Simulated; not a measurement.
# C₇H₁₁FO₂Ti: single points with varied inputs

How do the results and run time of C₇H₁₁FO₂Ti respond when the settings are drawn wide?

Computed with an electronic-structure code, Gaussian basis. Level: the settings change from run to run.

### Step 1. The relaxed structure

An earlier PBE0-D4 in a triple-zeta def2 set relaxation fixed the geometry.

SMILES `C[O][Ti]1234([OH])([F])[C@@H]5[C@H]1[C@H]2[C@@]3(C)[C@@H]54`, 22 atoms, charge 0, spin multiplicity 1.

Atoms are counted from 1 here; the program's logs count them from 0.

Bond lengths: C1–O2 1.401 Å, C1–H12 1.095 Å, C1–H13 1.097 Å, C1–H14 1.097 Å, O2–Ti3 1.813 Å, Ti3–O4 1.824 Å, Ti3–F5 1.789 Å, Ti3–C6 2.359 Å, Ti3–C7 2.358 Å, Ti3–C8 2.387 Å, Ti3–C9 2.421 Å, Ti3–C11 2.376 Å, O4–H15 0.961 Å, C6–C7 1.408 Å, C6–C11 1.411 Å, C6–H16 1.079 Å, C7–C8 1.413 Å, C7–H17 1.080 Å and more. Angles: O2–C1–H12 109.3°, O2–C1–H13 111.6°, O2–C1–H14 110.8°, H12–C1–H13 108.2°, H12–C1–H14 108.3°, H13–C1–H14 108.6°, C1–O2–Ti3 125.5°, O2–Ti3–O4 105.5°, O2–Ti3–F5 102.1°, O2–Ti3–C6 131.4°, O2–Ti3–C7 137.7°, O2–Ti3–C8 104.0°, O2–Ti3–C9 82.2°, O2–Ti3–C11 96.7°, O4–Ti3–F5 102.8°, O4–Ti3–C6 85.6°, O4–Ti3–C7 110.2°, O4–Ti3–C8 142.5° and more.

### Step 2. r2SCAN/STO-3G

This run has rVV10 dispersion.

File in.yaml:

```yaml
crystal:
  periodic: [false, false, false]
  atoms:
    - {symbol: C, position_ang: [1.370375, -0.930993, -2.417553]}
    - {symbol: O, position_ang: [0.972670, -0.487781, -1.149223]}
    - {symbol: Ti, position_ang: [-0.718523, -0.038391, -0.673778]}
    - {symbol: O, position_ang: [-1.752524, -1.464203, -1.146553]}
    - {symbol: F, position_ang: [-1.141295, 1.185975, -1.907546]}
    - {symbol: C, position_ang: [-1.835957, -0.145155, 1.400500]}
    - {symbol: C, position_ang: [-1.780235, 1.209868, 1.021333]}
    - {symbol: C, position_ang: [-0.423361, 1.604865, 1.031640]}
    - {symbol: C, position_ang: [0.367349, 0.503866, 1.421255]}
    - {symbol: C, position_ang: [1.847611, 0.478499, 1.562740]}
    - {symbol: C, position_ang: [-0.514488, -0.583251, 1.630067]}
    - {symbol: H, position_ang: [2.462422, -0.902155, -2.484898]}
    - {symbol: H, position_ang: [0.961200, -0.295925, -3.213238]}
    - {symbol: H, position_ang: [1.041852, -1.963152, -2.590374]}
    - {symbol: H, position_ang: [-1.955171, -1.635045, -2.069945]}
    - {symbol: H, position_ang: [-2.721276, -0.761204, 1.433803]}
    - {symbol: H, position_ang: [-2.616497, 1.824235, 0.721780]}
    - {symbol: H, position_ang: [-0.045600, 2.575322, 0.741690]}
    - {symbol: H, position_ang: [2.291591, 1.404103, 1.194685]}
    - {symbol: H, position_ang: [2.277313, -0.348847, 0.994830]}
    - {symbol: H, position_ang: [2.131227, 0.360134, 2.612011]}
    - {symbol: H, position_ang: [-0.218682, -1.590765, 1.886755]}
basis:
  gaussian: {orbitals: STO-3G}
hamiltonian: {xc: {name: r2SCAN}, dispersion: rvv10}
output: {forces: true}
```

Launch:

```bash
$ dft run in.yaml --threads 4 --pin off --events-out ev --progress --plain --max-ram 66560MiB --backend cpu
```

The log of the run (excerpt; [...] marks lines left out):

```text
Functional definition: r2SCAN+rVV10
  name "r2SCAN+rVV10"
  cite "Furness, Kaplan, Ning, Perdew & Sun, J. Phys. Chem. Lett. 11, 8208 (2020) doi:10.1021/acs.jpclett.0c02405"
  cite "Furness, Kaplan, Ning, Perdew & Sun, J. Phys. Chem. Lett. 11, 9248 (2020) doi:10.1021/acs.jpclett.0c03077"
  cite "Vydrov & Van Voorhis, J. Chem. Phys. 133, 244103 (2010) doi:10.1063/1.3521275"
  cite "Sabatini, Gorni & de Gironcoli, Phys. Rev. B 87, 041108(R) (2013) doi:10.1103/PhysRevB.87.041108"
  cite "Ning et al., Phys. Rev. B 106, 075422 (2022) doi:10.1103/PhysRevB.106.075422"
  parent "r2scan"
[...]
1122 factors; integrals over basis functions are off by at most 1.2e-4 eV
[...]
mean field -36939.40482422 eV, -1357.4980888623 hartree, gradient 4.9e-5 eV, S^2 0.000000; 0 other end points of the search recorded, 0 dependent functions left out
[...]
reference -36939.40483330 eV, -1357.4980891960 hartree; 50, 50 occupied and 29, 29 virtual orbitals, 1122 factors
Total energy: -36939.40483330 eV, -1357.4980891960 hartree
Atom 0 at     1.370375    -0.930993    -2.417553 Å, force     0.118204    -0.217078    -0.741940 eV/Å
Atom 1 at     0.972670    -0.487781    -1.149223 Å, force    -1.475594     0.910009     1.978381 eV/Å
Atom 2 at    -0.718523    -0.038391    -0.673778 Å, force    -0.717310     0.972809    -1.398342 eV/Å
Atom 3 at    -1.752524    -1.464203    -1.146553 Å, force     1.341243     1.623586     3.178866 eV/Å
[...]
Atom 6 at    -1.780235     1.209868     1.021333 Å, force    -0.709067     0.503769    -0.535714 eV/Å
Atom 7 at    -0.423361     1.604865     1.031640 Å, force     0.306164     0.887514    -0.575837 eV/Å
Atom 8 at     0.367349     0.503866     1.421255 Å, force     0.140068    -0.017085    -0.144501 eV/Å
Atom 9 at     1.847611     0.478499     1.562740 Å, force     0.955513     0.022783     0.139831 eV/Å
Atom 10 at    -0.514488    -0.583251     1.630067 Å, force     0.279095    -1.131545    -0.070691 eV/Å
Atom 11 at     2.462422    -0.902155    -2.484898 Å, force     0.757246    -0.059238    -0.220312 eV/Å
Atom 12 at     0.961200    -0.295925    -3.213238 Å, force    -0.102819     0.214614    -0.667968 eV/Å
Atom 13 at     1.041852    -1.963152    -2.590374 Å, force    -0.092721    -0.628644    -0.329275 eV/Å
Atom 14 at    -1.955171    -1.635045    -2.069945 Å, force    -0.537139    -0.480826    -2.835884 eV/Å
Atom 15 at    -2.721276    -0.761204     1.433803 Å, force    -0.508289    -0.312063     0.147136 eV/Å
Atom 16 at    -2.616497     1.824235     0.721780 Å, force    -0.450568     0.356385    -0.019978 eV/Å
Atom 17 at    -0.045600     2.575322     0.741690 Å, force     0.179219     0.514513    -0.011649 eV/Å
Atom 18 at     2.291591     1.404103     1.194685 Å, force     0.098213     0.310185    -0.110918 eV/Å
Atom 19 at     2.277313    -0.348847     0.994830 Å, force     0.145743    -0.316380    -0.195852 eV/Å
Atom 20 at     2.131227     0.360134     2.612011 Å, force     0.128607    -0.062587     0.336920 eV/Å
Atom 21 at    -0.218682    -1.590765     1.886755 Å, force     0.136451    -0.447532     0.258025 eV/Å
Dipole moment:     0.022120    -0.075543    -0.299169 e Å
```

It took 13 s on 4 threads, shared host; peak memory 0.25 GiB.

Largest force 3.813 eV/Å, dipole 1.49 D.

### Step 3. revPBE0/STO-3G

Options: charge +1, multiplicity 2, atoms shaken by 0.08 Å, D3(BJ) with three-body dispersion.

File in.yaml:

```yaml
crystal:
  periodic: [false, false, false]
  atoms:
    - {symbol: C, position_ang: [1.238033, -1.042112, -2.306100]}
    - {symbol: O, position_ang: [0.889990, -0.460748, -1.117164]}
    - {symbol: Ti, position_ang: [-0.786150, -0.013181, -0.753563]}
    - {symbol: O, position_ang: [-1.779894, -1.417347, -1.136058]}
    - {symbol: F, position_ang: [-1.211084, 1.146367, -1.744196]}
    - {symbol: C, position_ang: [-1.834111, -0.149329, 1.311915]}
    - {symbol: C, position_ang: [-1.922304, 1.196526, 0.975523]}
    - {symbol: C, position_ang: [-0.451042, 1.686190, 0.979280]}
    - {symbol: C, position_ang: [0.364402, 0.502923, 1.403649]}
    - {symbol: C, position_ang: [1.803968, 0.604505, 1.710699]}
    - {symbol: C, position_ang: [-0.503232, -0.598202, 1.768148]}
    - {symbol: H, position_ang: [2.602587, -0.928546, -2.548322]}
    - {symbol: H, position_ang: [1.011848, -0.401564, -3.233018]}
    - {symbol: H, position_ang: [1.098389, -2.014781, -2.496873]}
    - {symbol: H, position_ang: [-2.161834, -1.664727, -2.083083]}
    - {symbol: H, position_ang: [-2.640179, -0.630120, 1.385736]}
    - {symbol: H, position_ang: [-2.608557, 1.785353, 0.756037]}
    - {symbol: H, position_ang: [0.143440, 2.577608, 0.765593]}
    - {symbol: H, position_ang: [2.292788, 1.391625, 1.104428]}
    - {symbol: H, position_ang: [2.313019, -0.301226, 1.125358]}
    - {symbol: H, position_ang: [2.089135, 0.451398, 2.660101]}
    - {symbol: H, position_ang: [-0.212725, -1.636281, 1.880327]}
basis:
  gaussian: {orbitals: STO-3G}
total_charge: 1
magnetization: {spin_polarized: true, initial_magnetization: 1}
hamiltonian: {xc: {name: revPBE0}, dispersion: d3bjatm}
```

Same command.

The log of the run (excerpt; [...] marks lines left out):

```text
Functional definition: revPBE0
  name "revPBE0"
  cite "Zhang & Yang, Phys. Rev. Lett. 80, 890 (1998) doi:10.1103/PhysRevLett.80.890"
  cite "Adamo & Barone, J. Chem. Phys. 110, 6158 (1999) doi:10.1063/1.478522"
  cite "Perdew, Burke & Ernzerhof, Phys. Rev. Lett. 77, 3865 (1996) doi:10.1103/PhysRevLett.77.3865"
[...]
1123 factors; integrals over basis functions are off by at most 1.1e-4 eV
[...]
mean field -36932.04703075 eV, -1357.2276949394 hartree, gradient 4.1e-6 eV, S^2 0.770498; 7 other end points of the search recorded, 0 dependent functions left out
reference -36932.04706621 eV, -1357.2276962424 hartree; 50, 49 occupied and 29, 30 virtual orbitals, 1123 factors
Total energy: -36933.41287425 eV, -1357.2778887623 hartree
```

Wall time 37 s (4 threads, shared host); peak memory 0.46 GiB.

⟨S²⟩ 0.770.

### Step 4. B97/def2-TZVPD

This run has atoms shaken by 0.03 Å, finite nuclei, high accuracy.

File in.yaml:

```yaml
crystal:
  periodic: [false, false, false]
  atoms:
    - {symbol: C, position_ang: [1.393571, -0.921953, -2.497421]}
    - {symbol: O, position_ang: [1.022614, -0.491242, -1.138692]}
    - {symbol: Ti, position_ang: [-0.759794, -0.036253, -0.712228]}
    - {symbol: O, position_ang: [-1.760300, -1.494338, -1.141709]}
    - {symbol: F, position_ang: [-1.157378, 1.129542, -1.898531]}
    - {symbol: C, position_ang: [-1.833502, -0.124519, 1.459770]}
    - {symbol: C, position_ang: [-1.786787, 1.213259, 1.034801]}
    - {symbol: C, position_ang: [-0.469846, 1.618800, 1.041046]}
    - {symbol: C, position_ang: [0.357423, 0.458226, 1.422093]}
    - {symbol: C, position_ang: [1.844356, 0.489743, 1.591847]}
    - {symbol: C, position_ang: [-0.544423, -0.580956, 1.598804]}
    - {symbol: H, position_ang: [2.427836, -0.930058, -2.459948]}
    - {symbol: H, position_ang: [0.957531, -0.308774, -3.185908]}
    - {symbol: H, position_ang: [1.047258, -1.937373, -2.515633]}
    - {symbol: H, position_ang: [-1.996763, -1.569800, -2.089024]}
    - {symbol: H, position_ang: [-2.733822, -0.754176, 1.464787]}
    - {symbol: H, position_ang: [-2.622616, 1.848062, 0.697541]}
    - {symbol: H, position_ang: [-0.014986, 2.566072, 0.790578]}
    - {symbol: H, position_ang: [2.298724, 1.386696, 1.204343]}
    - {symbol: H, position_ang: [2.312523, -0.374047, 0.976726]}
    - {symbol: H, position_ang: [2.151808, 0.380456, 2.628152]}
    - {symbol: H, position_ang: [-0.214069, -1.562183, 1.931424]}
basis:
  gaussian: {orbitals: def2-TZVPD, nuclear_model: gaussian}
hamiltonian: {xc: {name: B97}}
accuracy: high
output: {forces: true}
```

Launch:

```bash
$ dft run in.yaml --threads 4 --pin off --events-out ev --progress --plain --max-ram 66560MiB --backend cuda --devices 0, --max-vram 37GiB
```

The log of the run (excerpt; [...] marks lines left out):

```text
Functional definition: B97
  name "B97"
  cite "Becke, J. Chem. Phys. 107, 8554 (1997) doi:10.1063/1.475007"
[...]
      + integral(e_c_pw_opposite_spin*poly(b97_u_opposite, cos0, cos1, cos2))
8706 factors; integrals over basis functions are off by at most 4.2e-8 eV
[...]
mean field -37367.32340815 eV, -1373.2238067680 hartree, gradient 2.5e-8 eV, S^2 0.000000; 0 other end points of the search recorded, 0 dependent functions left out
[...]
reference -37367.32341312 eV, -1373.2238069508 hartree; 50, 50 occupied and 476, 476 virtual orbitals, 8706 factors
Total energy: -37367.32341312 eV, -1373.2238069508 hartree
Atom 0 at     1.393571    -0.921953    -2.497421 Å, force    -1.097965    -1.266627     4.240763 eV/Å
Atom 1 at     1.022614    -0.491242    -1.138692 Å, force    -0.942005     0.417500    -0.561872 eV/Å
[...]
Atom 12 at     0.957531    -0.308774    -3.185908 Å, force    -0.958434     1.609267    -2.237383 eV/Å
Atom 13 at     1.047258    -1.937373    -2.515633 Å, force    -0.243492    -0.745675    -0.797655 eV/Å
Atom 14 at    -1.996763    -1.569800    -2.089024 Å, force     0.114051    -0.062215     0.690509 eV/Å
Atom 15 at    -2.733822    -0.754176     1.464787 Å, force     0.458005     0.365758     0.123917 eV/Å
Atom 16 at    -2.622616     1.848062     0.697541 Å, force     0.344466    -0.505798     0.382137 eV/Å
Atom 17 at    -0.014986     2.566072     0.790578 Å, force    -0.301811     0.174114    -0.118149 eV/Å
Atom 18 at     2.298724     1.386696     1.204343 Å, force    -0.017009     0.520161    -0.167290 eV/Å
Atom 19 at     2.312523    -0.374047     0.976726 Å, force    -0.643975     1.202161     1.027983 eV/Å
Atom 20 at     2.151808     0.380456     2.628152 Å, force    -0.040455    -0.106556     0.266512 eV/Å
Atom 21 at    -0.214069    -1.562183     1.931424 Å, force    -0.337878    -0.038316    -0.209711 eV/Å
Dipole moment:     0.059964    -0.014809    -0.065410 e Å
```

It took 68 s on 1 × H100 (card shared with other runs) with 4 threads, shared host; peak host memory 2.5 GiB.

Largest force 4.560 eV/Å, dipole 0.43 D.

### Step 5. B3LYP5/6-31G

This run has multiplicity 3, atoms shaken by 0.08 Å, high accuracy.

File in.yaml:

```yaml
crystal:
  periodic: [false, false, false]
  atoms:
    - {symbol: C, position_ang: [1.340136, -0.797831, -2.332746]}
    - {symbol: O, position_ang: [1.137499, -0.290799, -1.094050]}
    - {symbol: Ti, position_ang: [-0.574404, -0.051386, -0.723185]}
    - {symbol: O, position_ang: [-1.694167, -1.436625, -1.208922]}
    - {symbol: F, position_ang: [-1.213122, 1.285226, -2.025900]}
    - {symbol: C, position_ang: [-1.880049, -0.055136, 1.376705]}
    - {symbol: C, position_ang: [-1.888518, 1.162740, 1.030146]}
    - {symbol: C, position_ang: [-0.502698, 1.658311, 1.005411]}
    - {symbol: C, position_ang: [0.432140, 0.489813, 1.385382]}
    - {symbol: C, position_ang: [1.800284, 0.459154, 1.555274]}
    - {symbol: C, position_ang: [-0.495637, -0.649380, 1.713170]}
    - {symbol: H, position_ang: [2.414556, -0.974933, -2.417840]}
    - {symbol: H, position_ang: [0.985676, -0.284105, -3.161393]}
    - {symbol: H, position_ang: [1.032643, -2.096612, -2.640029]}
    - {symbol: H, position_ang: [-1.919249, -1.731427, -2.048883]}
    - {symbol: H, position_ang: [-2.714601, -0.818374, 1.448720]}
    - {symbol: H, position_ang: [-2.667125, 1.836815, 0.735772]}
    - {symbol: H, position_ang: [-0.122342, 2.536785, 0.682985]}
    - {symbol: H, position_ang: [2.205987, 1.447111, 1.211553]}
    - {symbol: H, position_ang: [2.187852, -0.313819, 1.042890]}
    - {symbol: H, position_ang: [2.258130, 0.299791, 2.525408]}
    - {symbol: H, position_ang: [-0.251233, -1.727761, 1.905005]}
basis:
  gaussian: {orbitals: 6-31G}
magnetization: {spin_polarized: true, initial_magnetization: 2}
hamiltonian: {xc: {name: B3LYP5}}
accuracy: high
```

Launch:

```bash
$ dft run in.yaml --threads 4 --pin off --events-out ev --progress --plain --max-ram 66560MiB --backend cpu
```

The log of the run (excerpt; [...] marks lines left out):

```text
Functional definition: B3LYP5
  name "B3LYP5"
  cite "Stephens, Devlin, Chabalowski & Frisch, J. Phys. Chem. 98, 11623 (1994) doi:10.1021/j100096a001"
  cite "Becke, Phys. Rev. A 38, 3098 (1988) doi:10.1103/PhysRevA.38.3098"
  cite "Lee, Yang & Parr, Phys. Rev. B 37, 785 (1988) doi:10.1103/PhysRevB.37.785"
  cite "Vosko, Wilk & Nusair, Can. J. Phys. 58, 1200 (1980) doi:10.1139/p80-159"
[...]
3844 factors; integrals over basis functions are off by at most 7.1e-9 eV
[...]
mean field -37348.55586301 eV, -1372.5341122051 hartree, gradient 8.7e-8 eV, S^2 2.029005; 6 other end points of the search recorded, 0 dependent functions left out
reference -37348.55592455 eV, -1372.5341144669 hartree; 51, 49 occupied and 90, 92 virtual orbitals, 3844 factors
Total energy: -37348.55592455 eV, -1372.5341144669 hartree
```

Run time: 2 min. Hardware: 4 threads, shared host; peak memory 1.6 GiB.

⟨S²⟩ 2.029.

### Step 6. r2SCAN/x2c-TZVPPall

File in.yaml:

```yaml
crystal:
  periodic: [false, false, false]
  atoms:
    - {symbol: C, position_ang: [1.370375, -0.930993, -2.417553]}
    - {symbol: O, position_ang: [0.972670, -0.487781, -1.149223]}
    - {symbol: Ti, position_ang: [-0.718523, -0.038391, -0.673778]}
    - {symbol: O, position_ang: [-1.752524, -1.464203, -1.146553]}
    - {symbol: F, position_ang: [-1.141295, 1.185975, -1.907546]}
    - {symbol: C, position_ang: [-1.835957, -0.145155, 1.400500]}
    - {symbol: C, position_ang: [-1.780235, 1.209868, 1.021333]}
    - {symbol: C, position_ang: [-0.423361, 1.604865, 1.031640]}
    - {symbol: C, position_ang: [0.367349, 0.503866, 1.421255]}
    - {symbol: C, position_ang: [1.847611, 0.478499, 1.562740]}
    - {symbol: C, position_ang: [-0.514488, -0.583251, 1.630067]}
    - {symbol: H, position_ang: [2.462422, -0.902155, -2.484898]}
    - {symbol: H, position_ang: [0.961200, -0.295925, -3.213238]}
    - {symbol: H, position_ang: [1.041852, -1.963152, -2.590374]}
    - {symbol: H, position_ang: [-1.955171, -1.635045, -2.069945]}
    - {symbol: H, position_ang: [-2.721276, -0.761204, 1.433803]}
    - {symbol: H, position_ang: [-2.616497, 1.824235, 0.721780]}
    - {symbol: H, position_ang: [-0.045600, 2.575322, 0.741690]}
    - {symbol: H, position_ang: [2.291591, 1.404103, 1.194685]}
    - {symbol: H, position_ang: [2.277313, -0.348847, 0.994830]}
    - {symbol: H, position_ang: [2.131227, 0.360134, 2.612011]}
    - {symbol: H, position_ang: [-0.218682, -1.590765, 1.886755]}
basis:
  gaussian: {orbitals: x2c-TZVPPall}
hamiltonian: {xc: {name: r2SCAN}}
```

Launch:

```bash
$ dft run in.yaml --threads 4 --pin off --events-out ev --progress --plain --max-ram 66560MiB --backend cuda --devices 0, --max-vram 37GiB
```

The log of the run:

```text
Functional definition: r2SCAN
  name "r2SCAN"
  cite "Furness, Kaplan, Ning, Perdew & Sun, J. Phys. Chem. Lett. 11, 8208 (2020) doi:10.1021/acs.jpclett.0c02405"
  cite "Furness, Kaplan, Ning, Perdew & Sun, J. Phys. Chem. Lett. 11, 9248 (2020) doi:10.1021/acs.jpclett.0c03077"
  parent r2scan
  parameter k0 = 0.174
  parameter k1 = 0.065
  parameter a1 = 4.9479
  exchange = r2scan_x(k0 = k0, k1 = k1, a1 = a1)
  correlation = r2scan_c
2800 factors; their error is unknown
mean field evaluation 1: about -37466.1422 eV, gradient 1.2e2 eV
mean field evaluation 2: about -37013.8015 eV, gradient 5.5e2 eV
mean field evaluation 4: about -37479.9296 eV, gradient 9.7e1 eV
mean field evaluation 8: about -37494.9641 eV, gradient 1.4e0 eV
mean field evaluation 16: about -37494.9299 eV, gradient 4.2e-2 eV
mean field -37494.92985923 eV, -1377.9132573506 hartree, gradient 1.7e-5 eV, S^2 0.000000; 0 other end points of the search recorded, 0 dependent functions left out
reference -37494.92987830 eV, -1377.9132580512 hartree; 50, 50 occupied and 478, 478 virtual orbitals, 2800 factors
Total energy: -37494.92987830 eV, -1377.9132580512 hartree
Relativity: scalar
```

Run time: 19 s. Hardware: 1 × H100 (card shared with other runs) with 4 threads, shared host; peak host memory 1.1 GiB.

### Step 7. PBEsol/def2-mTZVPP

Set apart from the defaults: unrestricted orbitals, atoms shaken by 0.03 Å, a point charge of -1.00 e beside it, D4 dispersion.

File in.yaml:

```yaml
crystal:
  periodic: [false, false, false]
  atoms:
    - {symbol: C, position_ang: [1.407734, -0.921850, -2.404747]}
    - {symbol: O, position_ang: [1.006684, -0.485873, -1.158361]}
    - {symbol: Ti, position_ang: [-0.724497, -0.040657, -0.672078]}
    - {symbol: O, position_ang: [-1.739387, -1.512580, -1.186275]}
    - {symbol: F, position_ang: [-1.140466, 1.147416, -1.897655]}
    - {symbol: C, position_ang: [-1.803953, -0.107236, 1.346281]}
    - {symbol: C, position_ang: [-1.774534, 1.257014, 1.062264]}
    - {symbol: C, position_ang: [-0.407972, 1.595961, 1.056549]}
    - {symbol: C, position_ang: [0.333315, 0.486776, 1.425697]}
    - {symbol: C, position_ang: [1.827316, 0.428978, 1.536124]}
    - {symbol: C, position_ang: [-0.529876, -0.610349, 1.657734]}
    - {symbol: H, position_ang: [2.464204, -0.852358, -2.499917]}
    - {symbol: H, position_ang: [0.968553, -0.311623, -3.200176]}
    - {symbol: H, position_ang: [1.076552, -1.932271, -2.603494]}
    - {symbol: H, position_ang: [-1.933048, -1.650041, -2.126903]}
    - {symbol: H, position_ang: [-2.714353, -0.757753, 1.472819]}
    - {symbol: H, position_ang: [-2.612279, 1.798023, 0.740600]}
    - {symbol: H, position_ang: [-0.030713, 2.583124, 0.723045]}
    - {symbol: H, position_ang: [2.328660, 1.441434, 1.180152]}
    - {symbol: H, position_ang: [2.309293, -0.317415, 1.058018]}
    - {symbol: H, position_ang: [2.150144, 0.402852, 2.661252]}
    - {symbol: H, position_ang: [-0.230402, -1.591504, 1.889881]}
basis:
  gaussian: {orbitals: def2-mTZVPP, point_charges: [{charge: -1.00, position_ang: [5.850, 0.528, 0.625]}]}
magnetization: {spin_polarized: true, initial_magnetization: 0}
hamiltonian: {xc: {name: PBEsol}, dispersion: d4}
output: {forces: true}
```

Launch:

```bash
$ dft run in.yaml --threads 4 --pin off --events-out ev --progress --plain --max-ram 66560MiB --backend cpu
```

The log of the run (excerpt; [...] marks lines left out):

```text
Functional definition: PBEsol
  name "PBEsol"
  cite "Perdew et al., Phys. Rev. Lett. 100, 136406 (2008) doi:10.1103/PhysRevLett.100.136406"
  cite "Perdew, Burke & Ernzerhof, Phys. Rev. Lett. 77, 3865 (1996) doi:10.1103/PhysRevLett.77.3865"
  parent pbesol
[...]
2722 factors; their error is unknown
[...]
mean field -37272.87829095 eV, -1369.7530127281 hartree, gradient 2.3e-5 eV, S^2 0.000000; 0 other end points of the search recorded, 0 dependent functions left out
[...]
reference -37272.87834875 eV, -1369.7530148524 hartree; 50, 50 occupied and 243, 243 virtual orbitals, 2722 factors
Total energy: -37273.10865486 eV, -1369.7614784458 hartree
Atom 0 at     1.407734    -0.921850    -2.404747 Å, force    -0.961203     0.385446    -0.383991 eV/Å
Atom 1 at     1.006684    -0.485873    -1.158361 Å, force    -0.960369     0.363719     1.117076 eV/Å
[...]
Atom 12 at     0.968553    -0.311623    -3.200176 Å, force    -0.197396     0.429052    -0.431735 eV/Å
Atom 13 at     1.076552    -1.932271    -2.603494 Å, force    -0.143462    -0.985212    -0.012676 eV/Å
Atom 14 at    -1.933048    -1.650041    -2.126903 Å, force     0.050217     0.030507    -0.164237 eV/Å
Atom 15 at    -2.714353    -0.757753     1.472819 Å, force     0.598216     0.752517    -0.372826 eV/Å
Atom 16 at    -2.612279     1.798023     0.740600 Å, force    -1.182172     1.122467    -0.441826 eV/Å
Atom 17 at    -0.030713     2.583124     0.723045 Å, force     0.107594    -0.515479     0.271856 eV/Å
Atom 18 at     2.328660     1.441434     1.180152 Å, force    -0.889533    -1.811052     0.409647 eV/Å
Atom 19 at     2.309293    -0.317415     1.058018 Å, force     1.589918    -2.907909    -1.896331 eV/Å
Atom 20 at     2.150144     0.402852     2.661252 Å, force    -0.551095    -0.143468    -1.549221 eV/Å
Atom 21 at    -0.230402    -1.591504     1.889881 Å, force     0.291429    -1.382470     0.329378 eV/Å
Dipole moment:     0.596916    -0.035096     0.018612 e Å
```

Run time: 20 s. Hardware: 4 threads, shared host; peak memory 0.75 GiB.

Largest force 6.051 eV/Å, dipole 2.87 D, ⟨S²⟩ 0.000.

[end of part 1 of 2]

Hardware used for the timed runs behind this: 4 threads (processor not recorded), plus one NVIDIA H100 GPU for 3 of the runs. Some GPUs were shared with other jobs. The program was a development build.
